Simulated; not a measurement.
# Ionisation energy and size from Li to Ne

How do ionisation energy and radius run along this set of elements? Each needs two runs, the species and its ion; the difference of their energies is the Δ-SCF value.

Method: non-relativistic Kohn-Sham, BLYP, spin-unpolarised, spherical densities, point nucleus. Code: a radial shooting solver on a logarithmic mesh, Libxc functionals.

## (1) Starting point

- species: Li, Be, B, C, N, O, F, Ne
- runs: 16, each species and its next ion

## (2) Li, [He] 2s1

Input:

```text
Z 3
configuration [He] 2s1
relativity non-relativistic
functional b88,lyp
spin unpolarised
nucleus point
```

## (3) Li⁺, [He]

Input:

```text
Z 3
configuration [He]
relativity non-relativistic
functional b88,lyp
spin unpolarised
nucleus point
```

## (4) Be, [He] 2s2

Input:

```text
Z 4
configuration [He] 2s2
relativity non-relativistic
functional b88,lyp
spin unpolarised
nucleus point
```

## (5) Be⁺, [He] 2s1

Input:

```text
Z 4
configuration [He] 2s1
relativity non-relativistic
functional b88,lyp
spin unpolarised
nucleus point
```

## (6) B, [He] 2s2 2p1

Input:

```text
Z 5
configuration [He] 2s2 2p1
relativity non-relativistic
functional b88,lyp
spin unpolarised
nucleus point
```

## (7) B⁺, [He] 2s2

Input:

```text
Z 5
configuration [He] 2s2
relativity non-relativistic
functional b88,lyp
spin unpolarised
nucleus point
```

## (8) C, [He] 2s2 2p2

Input:

```text
Z 6
configuration [He] 2s2 2p2
relativity non-relativistic
functional b88,lyp
spin unpolarised
nucleus point
```

## (9) C⁺, [He] 2s2 2p1

Input:

```text
Z 6
configuration [He] 2s2 2p1
relativity non-relativistic
functional b88,lyp
spin unpolarised
nucleus point
```

## (10) N, [He] 2s2 2p3

Input:

```text
Z 7
configuration [He] 2s2 2p3
relativity non-relativistic
functional b88,lyp
spin unpolarised
nucleus point
```

## (11) N⁺, [He] 2s2 2p2

Input:

```text
Z 7
configuration [He] 2s2 2p2
relativity non-relativistic
functional b88,lyp
spin unpolarised
nucleus point
```

## (12) O, [He] 2s2 2p4

Input:

```text
Z 8
configuration [He] 2s2 2p4
relativity non-relativistic
functional b88,lyp
spin unpolarised
nucleus point
```

## (13) O⁺, [He] 2s2 2p3

Input:

```text
Z 8
configuration [He] 2s2 2p3
relativity non-relativistic
functional b88,lyp
spin unpolarised
nucleus point
```

## (14) F, [He] 2s2 2p5

Input:

```text
Z 9
configuration [He] 2s2 2p5
relativity non-relativistic
functional b88,lyp
spin unpolarised
nucleus point
```

## (15) F⁺, [He] 2s2 2p4

Input:

```text
Z 9
configuration [He] 2s2 2p4
relativity non-relativistic
functional b88,lyp
spin unpolarised
nucleus point
```

## (16) Ne, [Ne]

Input:

```text
Z 10
configuration [Ne]
relativity non-relativistic
functional b88,lyp
spin unpolarised
nucleus point
```

## (17) Ne⁺, [He] 2s2 2p5

Input:

```text
Z 10
configuration [He] 2s2 2p5
relativity non-relativistic
functional b88,lyp
spin unpolarised
nucleus point
```

**Question.** What will these runs give? Wanted: for each run, species; configuration; Δ-SCF; NIST; −ε(HOMO); its level; widest level; its <r>.

**Answer**, as computed:

```csv
species,configuration,Δ-SCF (eV),NIST (eV),−ε(HOMO) (eV),its level,widest level,its <r> (bohr)
Li,[He] 2s1,5.321,5.392 (exp.),2.754,2s,2s,3.89
Be,[He] 2s2,9.437,9.323 (exp.),5.467,2s,2s,2.61
B,[He] 2s2 2p1,8.175,8.298 (exp.),3.539,2p,2p,2.31
C,[He] 2s2 2p2,10.832,11.260 (exp.),5.241,2p,2p,1.80
N,[He] 2s2 2p3,13.580,14.534 (exp.),7.068,2p,2p,1.49
O,[He] 2s2 2p4,16.436,13.618 (exp.),9.030,2p,2p,1.27
F,[He] 2s2 2p5,19.411,17.423 (exp.),11.131,2p,2p,1.11
Ne,[Ne],22.511,21.565 (exp.),13.370,2p,2p,0.983
```

**Reading.** Reference values: NIST Atomic Spectra Database (exp. measured, semi-emp. semi-empirical, theory a theoretical value adopted there). By these runs, which need not match the measured order, Ne holds its electron most tightly (22.511 eV) and Li least (5.321 eV); the widest outer orbital is the 2s of Li. Against the measured or semi-empirical entries the Δ-SCF values err by +3.1 % on average (signed), at worst +20.7 % (O). Spin polarisation and multiplet splitting are left out, so open shells lie too high by an amount that depends on their filling.

**Sources of the measured values.**

NIST Atomic Spectra Database reports: ionisation energy of Li 5.39171 eV; ionisation energy of Be 9.3227 eV; ionisation energy of B 8.29802 eV; ionisation energy of C 11.2603 eV; ionisation energy of N 14.5341 eV; ionisation energy of O 13.6181 eV; ionisation energy of F 17.4228 eV; ionisation energy of Ne 21.5645 eV.

Cost: 16 timed runs behind this took 0.03 to 0.06 s of wall time each (median 0.05 s), on one thread (processor not recorded).
